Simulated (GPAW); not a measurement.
# TePb2S (R-3m) in GPAW: G0W0 quasiparticle levels with PBEsol

Aim: the G0W0 quasiparticle levels of TePb2S with PBEsol.

Program: GPAW 26.7.0. These are calculated values, not measurements. Logs are shortened: lines on timing, memory, paths and dates and some standing lists are left out, and cuts for length are marked. The log counts tension as positive stress, the text compression.

## Step 1: Starting point

The structure is trigonal, space group R-3m (No. 166). The conventional cell has a = 4.444 Å, b = 4.444 Å, c = 21.780 Å, α = 90.00°, β = 90.00°, γ = 120.00°. Pb (site symmetry 3m) is surrounded by 3 S at 3.04 Å and 3 Te at 3.25 Å. Te (site symmetry -3m) is surrounded by 6 Pb at 3.25 Å. S (site symmetry -3m) has 6 Pb at 3.04 Å as nearest neighbours.

The cell comes from a database or a generator and needn't be the stable form of this composition.

## Step 2: G0W0 quasiparticle levels, PBEsol

run.py reads:

```python
import json
import numpy as np
from ase import Atoms
from ase.dft.bandgap import bandgap
from ase.io import write
from gpaw import GPAW, PW, setup_paths
from gpaw.response.g0w0 import G0W0

setup_paths.insert(0, '.')

atoms = Atoms(['Pb', 'Pb', 'Te', 'S'],
              cell=[[2.2219760738, 1.2828584843, 7.2598916063],
                    [-2.2219760738, 1.2828584843, 7.2598916063],
                    [0.0, -2.5657169687, 7.2598916063]],
              scaled_positions=[[0.258288, 0.258288, 0.258288],
                                [0.741712, 0.741712, 0.741712],
                                [0.5, 0.5, 0.5],
                                [0.0, 0.0, 0.0]],
              pbc=True)

calc = GPAW(mode=PW(450),
            xc='PBEsol',
            kpts={'size': (2, 2, 2), 'gamma': True},
            occupations={'name': 'fermi-dirac', 'width': 0.001},
            nbands=33,
            convergence={'density': 1e-06},
            symmetry={'point_group': False},
            maxiter=150,
            txt='gpaw.txt')
atoms.calc = calc
energy = atoms.get_potential_energy()
calc.write('gs.gpw')
write('result.traj', atoms)
print(f'Energy: {energy:.6f} eV')
print('Fermi level:', round(calc.get_fermi_level(), 4), 'eV')
print(f'Gap: {bandgap(calc)[0]:.4f} eV, direct: {bandgap(calc, direct=True)[0]:.4f} eV')

calc.diagonalize_full_hamiltonian(nbands=374)
calc.write('full.gpw', mode='all')

ibz = calc.get_ibz_k_points()
gap, vbm, cbm = bandgap(calc, output=None)
gap, direct, _ = bandgap(calc, direct=True, output=None)
gamma = int(np.abs(ibz).sum(1).argmin())
kpts = sorted({gamma, vbm[1], cbm[1], direct[1]})
gw = G0W0(calc='full.gpw',
          filename='gw',
          ecut=120,
          ecut_extrapolation=True,
          relbands=(-2, 2),
          kpts=kpts,
          integrate_gamma='WS',
          ppa=True)
gw.calculate()
results = {mode: {key: np.asarray(r[key]).tolist() for key in ['f', 'eps', 'vxc', 'exx', 'sigma', 'Z', 'qp', 'sigma_eskn']}
           for mode, r in gw.all_results.items()}
json.dump({'kpts': ibz[kpts].tolist(), 'results': results}, open('gw.json', 'w'))
for mode, r in results.items():
    f, qp = np.array(r['f']), np.array(r['qp'])
    print(mode, 'quasiparticle energies (eV):')
    print(qp.round(3))
    print(mode, 'gap:', round(qp[f < 0.5].min() - qp[f > 0.5].max(), 4), 'eV')
```

Potentials or basis: PAW data sets generated in the run's folder for this functional, pw.

On the command line:

```
$ gpaw-setup -x -f PBEsol Pb S Te
$ OMP_NUM_THREADS=1 python run.py
```

gpaw.txt:

```text
__  _  _
 | _ |_)|_||  |
 |__||  | ||/\| - 26.7.0

Input parameters:
  mode=PW(ecut=450.00000000000006),
  convergence={'density': 1e-06},
  kpts=MonkhorstPack(size=(2, 2, 2), gamma=True),
  maxiter=150,
  nbands=33,
  occupations=Occupations(name='fermi-dirac', width=0.001),
  symmetry=Symmetry(point_group=False),
  xc=XC(name='PBEsol')

Diagonalizing LCAO Hamiltonian
Converting LCAO to pw mode

       Pb

       Te

       Pb

       S

Atoms  # Å, Bohr magnetons
|   | symbol |         x |         y |         z |    initial magnetic moments |
|---|--------|-----------|-----------|-----------|-----------------------------|
| 0 |     Pb | -0.000000 | -0.000000 |  5.625429 | ( 0.0000,  0.0000,  0.0000) |
| 1 |     Pb |  0.000000 | -0.000000 | 16.154246 | ( 0.0000,  0.0000,  0.0000) |
| 2 |     Te |  0.000000 | -0.000000 | 10.889837 | ( 0.0000,  0.0000,  0.0000) |
| 3 |      S |  0.000000 |  0.000000 |  0.000000 | ( 0.0000,  0.0000,  0.0000) |

Unit cell  # Å
| periodic |         x |         y |        z |  lengths |    angles |
|----------|-----------|-----------|----------|----------|-----------|
|      yes |  2.221976 |  1.282858 | 7.259892 | 7.699930 | 33.544838 |
|      yes | -2.221976 |  1.282858 | 7.259892 | 7.699930 | 33.544838 |
|      yes |  0.000000 | -2.565717 | 7.259892 | 7.699930 | 33.544838 |

Number of symmetries: 1
Symmetry operations  # r_c * U_cc + t_c -> r_c
|   | kind |            matrix            |
|---|------|------------------------------|
| 0 |  E   |  1, 0, 0,  0, 1, 0,  0, 0, 1 |

BZ-sampling:
  Number of BZ points: 8
  Number of IBZ points: 8

  Monkhorst-Pack size: [2, 2, 2]
  Monkhorst-Pack shift: [0.25, 0.25, 0.25]

K-points  # in reciprocal-cell coordinates
|   |                                coordinates |     weight |
|---|--------------------------------------------|------------|
| 0 | (  0.00000000,   0.00000000,   0.00000000) | 0.12500000 |
| 1 | (  0.00000000,   0.00000000,   0.50000000) | 0.12500000 |
| 2 | (  0.00000000,   0.50000000,   0.00000000) | 0.12500000 |
| 3 | (  0.00000000,   0.50000000,   0.50000000) | 0.12500000 |
| 4 | (  0.50000000,   0.00000000,   0.00000000) | 0.12500000 |
| 5 | (  0.50000000,   0.00000000,   0.50000000) | 0.12500000 |
| 6 | (  0.50000000,   0.50000000,   0.00000000) | 0.12500000 |
| 7 | (  0.50000000,   0.50000000,   0.50000000) | 0.12500000 |

Plane wave coefficients: 2713
Cutoff: 450.00000000000006 eV

Spin-components: 1 (collinear spins)
Bands:           33
Projectors:      22
Spin-degeneracy: 2
Datatype:        complex128

Parallelization:
  kpt:    1
  domain: 1
  band:   1

Density:
  Valence electrons: 40.0
  Components: 1
  Grid points: [40 40 40]
  Charge: 0.0  # |e|

Potential:
  Grid points: [40 40 40]

species:
  Pb:
    name:    Lead
    Z:       82.0
    valence: 14
    core:    68
    charge:  0.0  # [|e|]
    compensation charges:
      type: gauss
      rc: 0.38  # [Å]
      lmax: 2
    cutoffs:
      filter: 2.36  # [Å]
      core: 2.43  # [Å]
    projectors
    | kind |    occ | energy [eV] | rcut [Å] |
    |------|--------|-------------|----------|
    |   6s |  2.000 |     -12.024 |    1.259 |
    |   6p |  2.000 |      -3.525 |    1.275 |
    |   5d | 10.000 |     -21.194 |    1.217 |
    |    s |        |      15.187 |    1.259 |
    |    p |        |      23.686 |    1.275 |
    |    d |        |       6.017 |    1.217 |

    Using partial waves for Pb as LCAO basis

  Te:
    name:    Tellurium
    Z:       52.0
    valence: 6
    core:    46
    charge:  0.0  # [|e|]
    compensation charges:
      type: gauss
      rc: 0.36  # [Å]
      lmax: 2
    cutoffs:
      filter: 2.09  # [Å]
      core: 3.17  # [Å]
    projectors
    | kind |    occ | energy [eV] | rcut [Å] |
    |------|--------|-------------|----------|
    |   5s |  2.000 |     -15.132 |    1.180 |
    |   5p |  4.000 |      -5.970 |    1.196 |
    |    s |        |      12.080 |    1.180 |
    |    p |        |      21.241 |    1.196 |
    |    d |        |       0.000 |    1.238 |

    Using partial waves for Te as LCAO basis

  S:
    name:    Sulfur
    Z:       16.0
    valence: 6
    core:    10
    charge:  0.0  # [|e|]
    compensation charges:
      type: gauss
      rc: 0.24  # [Å]
      lmax: 2
    cutoffs:
      filter: 1.77  # [Å]
      core: 1.66  # [Å]
    projectors
    | kind |    occ | energy [eV] | rcut [Å] |
    |------|--------|-------------|----------|
    |   3s |  2.000 |     -17.192 |    0.974 |
    |   3p |  4.000 |      -6.978 |    0.979 |
    |    s |        |      10.020 |    0.974 |
    |    p |        |      20.234 |    0.979 |
    |    d |        |       0.000 |    0.900 |

    Using partial waves for S as LCAO basis

Reference energy: -1329798.096429  # eV

eigensolver:
  PPCG
  Converge bands: occupied
  niter=2

density mixing:
  MSR1-Mixer
  Pratt-step length: 0.05
  Maximum mixing coefficient: 0.75
  Old densities: 10
  SVD Regularization: 0.005
  Good broyden scale: 1.0
  Trust region scale: 1.0
  Backstep threshold: 4.0
  History deletion threshold: 6.0
  Fourier metric: weight=20.0, sigma=0.015

occupation numbers:
  Fermi-Dirac:
    width: 0.0010  # eV

poisson solver:
  ecut: 3600.0000000000005  # eV

xc functional:
  name: PBEsol with 2 nearest neighbor stencil

convergence criteria:
- Maximum integral of absolute [dens]ity change: 1e-06 electrons / valence electron
- Maximum [total energy] change in last 3 cyles: 0.0005 eV / valence electron
- Maximum integral of absolute [eigenst]ate change: 4e-08 eV^2 / valence electron
maximum number of iterations: 150

SCF iterations
|iter     | |      energy | eigst |  dens |
|---------|-|-------------|-------|-------|
|iter:   1| |  -17.937922 | -0.09 |       |
|iter:   2| |  -17.755281 | -1.89 | -1.19 |
|iter:   3| |  -17.160856 | -1.65 | -1.24 |
|iter:   4| |  -17.157696 | -3.49 | -1.80 |
|iter:   5| |  -17.160127c| -3.79 | -2.18 |
|iter:   6| |  -17.157847c| -4.14 | -2.52 |
|iter:   7| |  -17.157870c| -5.65 | -3.19 |
|iter:   8| |  -17.157872c| -6.66 | -3.75 |
|iter:   9| |  -17.157873c| -7.61c| -4.37 |
|iter:  10| |  -17.157873c| -7.86c| -4.71 |
|iter:  11| |  -17.157873c| -8.09c| -5.15 |
|iter:  12| |  -17.157873c| -8.61c| -5.80 |
|iter:  13| |  -17.157873c| -9.00c| -6.42c|

Converged in 13 steps
Energy contributions relative to reference atoms: (reference = -1329798.096429)

Energy contributions:
  Kinetic:          33.790542
  Coulomb:         -34.728042
  Zero:              0.139469
  External:          0.000000
  Xc:              -16.359842
  Entropy:          -0.000000
  Spinorbit:         0.000000
  ----------------------------
  Free energy:     -17.157873
  Extrapolated:    -17.157873

dipole moment: (0.000000, -0.000000, -69.882340)  # |e|*Ang

Fermi level: 5.635
Eigenvalues  # (at kpt = [0.000, 0.000, 0.000])
| band index |      eig [eV] | occ [0-2] |
|------------|---------------|-----------|
|          0 |       -11.456 |     2.000 |
|        ... |               |           |
|         12 |        -3.171 |     2.000 |
|         13 |        -0.633 |     2.000 |
|         14 |         3.466 |     2.000 |
|         15 |         3.466 |     2.000 |
|         16 |         3.820 |     2.000 |
|         17 |         4.722 |     2.000 |
[... 8 lines left out ...]
|         26 |        11.450 |     0.000 |
|         27 |        11.595 |     0.000 |
|        ... |               |           |
|         32 |        13.846 |     0.000 |

Gap: 0.461 eV
Transition (v -> c):
  (s=0, k=0, n=19, [0.00, 0.00, 0.00]) -> (s=0, k=6, n=20, [0.50, 0.50, 0.00])
Direct/indirect transitions are different
Direct gap: 0.471 eV
Transition at: (s=0, k=6, n=19, [0.50, 0.50, 0.00])
# Writing to gs.gpw (mode='')

Matrix size: 2713x2713
# Writing to full.gpw (mode='all')
```

Run time: 15 min. Hardware: 1 thread of Arm Neoverse V2, shared host; peak memory 1.3 GiB.

These settings aren't checked as converged: the numbers below hold their error.

Results:

- Free energy: -17.1579 eV
- Band gap on the k mesh, mean-field level: 0.46 eV, indirect (least direct gap 0.47 eV)
- Quasiparticle gap: 0.74 eV
- Least direct quasiparticle gap: 0.76 eV

Caveat: the k mesh is coarse (spacing up to 0.83 Å⁻¹), so the values aren't converged; the quasiparticle gap is taken among the few k points that were corrected; the k mesh is too small for a converged quasiparticle gap; the long-wavelength limit can be off by a per cent or two; spin-orbit coupling is left out, which as a rule narrows the gap of such compounds by several tenths of an eV; the program warned that so skewed a cell can give wrong results.
